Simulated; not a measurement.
# Cd5N3: one candidate of a structure search

Aim: relax a trial structure of Cd5N3 and see where it ends.

Method: DFT PBE, scalar-relativistic, plane waves, PAW.

1 further run of the same task is left out (it didn't finish).

## (1) The starting structure

It takes space group Im-3m (No. 229, cubic). The conventional cell has a = 6.631 Å, b = 6.631 Å, c = 6.631 Å, α = 90.00°, β = 90.00°, γ = 90.00°. Cd (site symmetry m-3m) is surrounded by 8 Cd at 2.87 Å. Cd (site symmetry -3m) is surrounded by 2 Cd at 2.87 Å and 6 N at 2.87 Å. N (site symmetry 4/mmm) is surrounded by 8 Cd at 2.87 Å.

Coordinates:

```
CELL_PARAMETERS angstrom
-3.31571 3.31571 3.31571
3.31571 -3.31571 3.31571
3.31571 3.31571 -3.31571
ATOMIC_POSITIONS crystal
Cd 0.00000 0.00000 0.00000
Cd 0.00000 0.00000 0.50000
Cd 0.00000 0.50000 0.00000
Cd 0.50000 0.00000 0.00000
Cd 0.50000 0.50000 0.50000
N 0.00000 0.50000 0.50000
N 0.50000 0.50000 0.00000
N 0.50000 0.00000 0.50000
```

Recipe of the guess: species swapped into a database cell of Fe5Co3 (Im-3m, No. 229), with Cd on the Fe sites and N on the Co sites. Lengths come from tabulated atomic sizes and are only a guess.

## (2) A first look at the guess

input.yaml reads:

```yaml
crystal:
  lattice:
    - [-3.31570816, 3.31570816, 3.31570816]
    - [3.31570816, -3.31570816, 3.31570816]
    - [3.31570816, 3.31570816, -3.31570816]
  atoms:
    - { symbol: Cd, position: [0.0, 0.0, 0.0] }
    - { symbol: Cd, position: [0.0, 0.0, 0.5] }
    - { symbol: Cd, position: [0.0, 0.5, 0.0] }
    - { symbol: Cd, position: [0.5, 0.0, 0.0] }
    - { symbol: Cd, position: [0.5, 0.5, 0.5] }
    - { symbol: "N", position: [0.0, 0.5, 0.5] }
    - { symbol: "N", position: [0.5, 0.5, 0.0] }
    - { symbol: "N", position: [0.5, 0.0, 0.5] }
basis:
  ecutwfc: 420
kpoints:
  mp_grid: { grid: [4, 4, 4] }
hamiltonian:
  xc: pbe
scf:
  occupations: { method: gaussian, width: 0.1 }
  lower_state_search: "off"
output:
  forces: true
  stress: true
  eigenvalues: true
```

Command:

```sh
> dft run input.yaml --threads 1 --pin off --max-ram 2048MiB --backend cpu --events-out ev --progress --plain --runs-dir out
```

The program printed (excerpt; [...] marks lines left out):

```text
Warning: RAYON_NUM_THREADS=1 ignored (pool sized by the plan → 1); use --threads N
[...]
Pseudopotentials: kind: paw
Pseudopotential: Cd, paw, valence charge 20, recommended cutoff 420 eV (normal), Cd.paw
Pseudopotential: N, paw, valence charge 5, recommended cutoff 420 eV (normal), N.paw
Functional definition: PBE
[...]
Crystal: 8 atoms, lattice volume = 145.811 Å³
Basis set: ecut = 420 eV, 2899 PW (Γ), exchange–correlation on 80×80×80 points (8 copies of the dense FFT grid, shifted against one another)
Bands: 69, of which v1, the nominal top of the filled ones, is band 58 counted from 1 (57 counted from 0)
Symmetry: 48 space group operations
Space group: Im-3m (ITA 229), of the structure as read, at distance tolerance 5.3e-5 Å
[...]
Entropy (-TS):   -0.025431 eV (-3.179 meV/atom)
Fermi energy:    10.993992 eV
[...]
--- Forces (eV/Å), atoms counted from 1 ---
  atom   1  Cd    -0.00000000     0.00000000    -0.00000000
  atom   2  Cd     0.00000000    -0.00000000    -0.00000000
  atom   3  Cd     0.00000000    -0.00000000     0.00000000
  atom   4  Cd     0.00000000    -0.00000000    -0.00000000
  atom   5  Cd     0.00000000     0.00000000     0.00000000
  atom   6  N      0.00000000    -0.00000000     0.00000000
  atom   7  N      0.00000000     0.00000000    -0.00000000
  atom   8  N      0.00000000     0.00000000     0.00000000
[...]
--- Stress (GPa, compression-positive) ---
       -9.971495      -0.000000       0.000000
        0.000000      -9.971495       0.000000
        0.000000      -0.000000      -9.971495
  P = ⅓ Tr σ = -9.9715 GPa (-99.715 kbar)
--- Band table (eV; the first three rows and the last of 8) ---
[...]
```

Run time: 4.2 s. Hardware: 1 thread of Arm Neoverse V2, shared host; peak memory 0.39 GiB.

Read-out: pressure -10.0 GPa, largest force 0.00 eV/Å, gap on this mesh none (metal). A guess like this is first relaxed loosely on the coarse mesh.

## (3) Spin check on a coarse mesh

input.yaml, as its differences from that of step 2:

```diff
@@ -11,5 +11,5 @@
     - { symbol: Cd, position: [0.5, 0.5, 0.5] }
-    - { symbol: "N", position: [0.0, 0.5, 0.5] }
-    - { symbol: "N", position: [0.5, 0.5, 0.0] }
-    - { symbol: "N", position: [0.5, 0.0, 0.5] }
+    - { symbol: "N", position: [0.0, 0.5, 0.5], spin: 1.0 }
+    - { symbol: "N", position: [0.5, 0.5, 0.0], spin: 1.0 }
+    - { symbol: "N", position: [0.5, 0.0, 0.5], spin: 1.0 }
 basis:
@@ -27 +27,4 @@
   eigenvalues: true
+  populations: true
+magnetization:
+  spin_polarized: true
```

Command:

```sh
> dft run input.yaml --threads 1 --pin off --max-ram 2048MiB --backend cpu --events-out ev --progress --plain --runs-dir out
```

The program printed (excerpt; [...] marks lines left out):

```text
[...]
SCF converged after 35 iterations
Magnetization: 1.0815 μB (58.0408 up, 56.9592 down)
Absolute magnetization: 1.5007 μB (∫|ρ↑−ρ↓|, with the PAW one-centre terms)
Spin contamination: 0.0389 ħ² per cell (⟨S²⟩ above its minimum at these occupations)
[...]
Free energy (F): -42413.439282 eV
[...]
E sigma→0 (E₀):  -42413.429015 eV
Entropy (-TS):   -0.020534 eV (-2.567 meV/atom)
Fermi energy:    11.064578 eV
[...]
  P = ⅓ Tr σ = -9.6196 GPa (-96.196 kbar)
--- Band table (eV; the first three rows and the last of 16) ---
[...]
--- Löwdin populations: 8 sites ---
  site symbol       q [e]    m [muB]
     0     Cd     19.4665    -0.0056
     1     Cd     18.9864    -0.0337
     2     Cd     18.9864    -0.0337
     3     Cd     18.9864    -0.0337
     4     Cd     18.9864    -0.0337
     5      N      6.0753     0.4424
     6      N      6.0753     0.4424
     7      N      6.0753     0.4424
  spilling = 0.011843 (of n_electrons = 115.000000)
```

It took 34 s on 1 thread of Arm Neoverse V2, shared host; peak memory 0.47 GiB.

Per atom:

```tsv
atom	moment in the atom's sphere (μB)	Löwdin electrons
Cd1	-0.01	19.47
Cd2	-0.02	18.99
Cd3	-0.02	18.99
Cd4	-0.02	18.99
Cd5	-0.02	18.99
N6	0.42	6.08
N7	0.42	6.08
N8	0.42	6.08
```

The Löwdin counts miss 1.36 of the 115 electrons, which the atomic orbitals do not span, so they are no charges.

The same cell is solved with trial moments on N. The largest site moment that stays is 0.42 μB and the cell's total 1.08 μB. The workflow keeps spin only above 0.25 μB on a site, so spin is kept from here on.

[end of part 1 of 3]
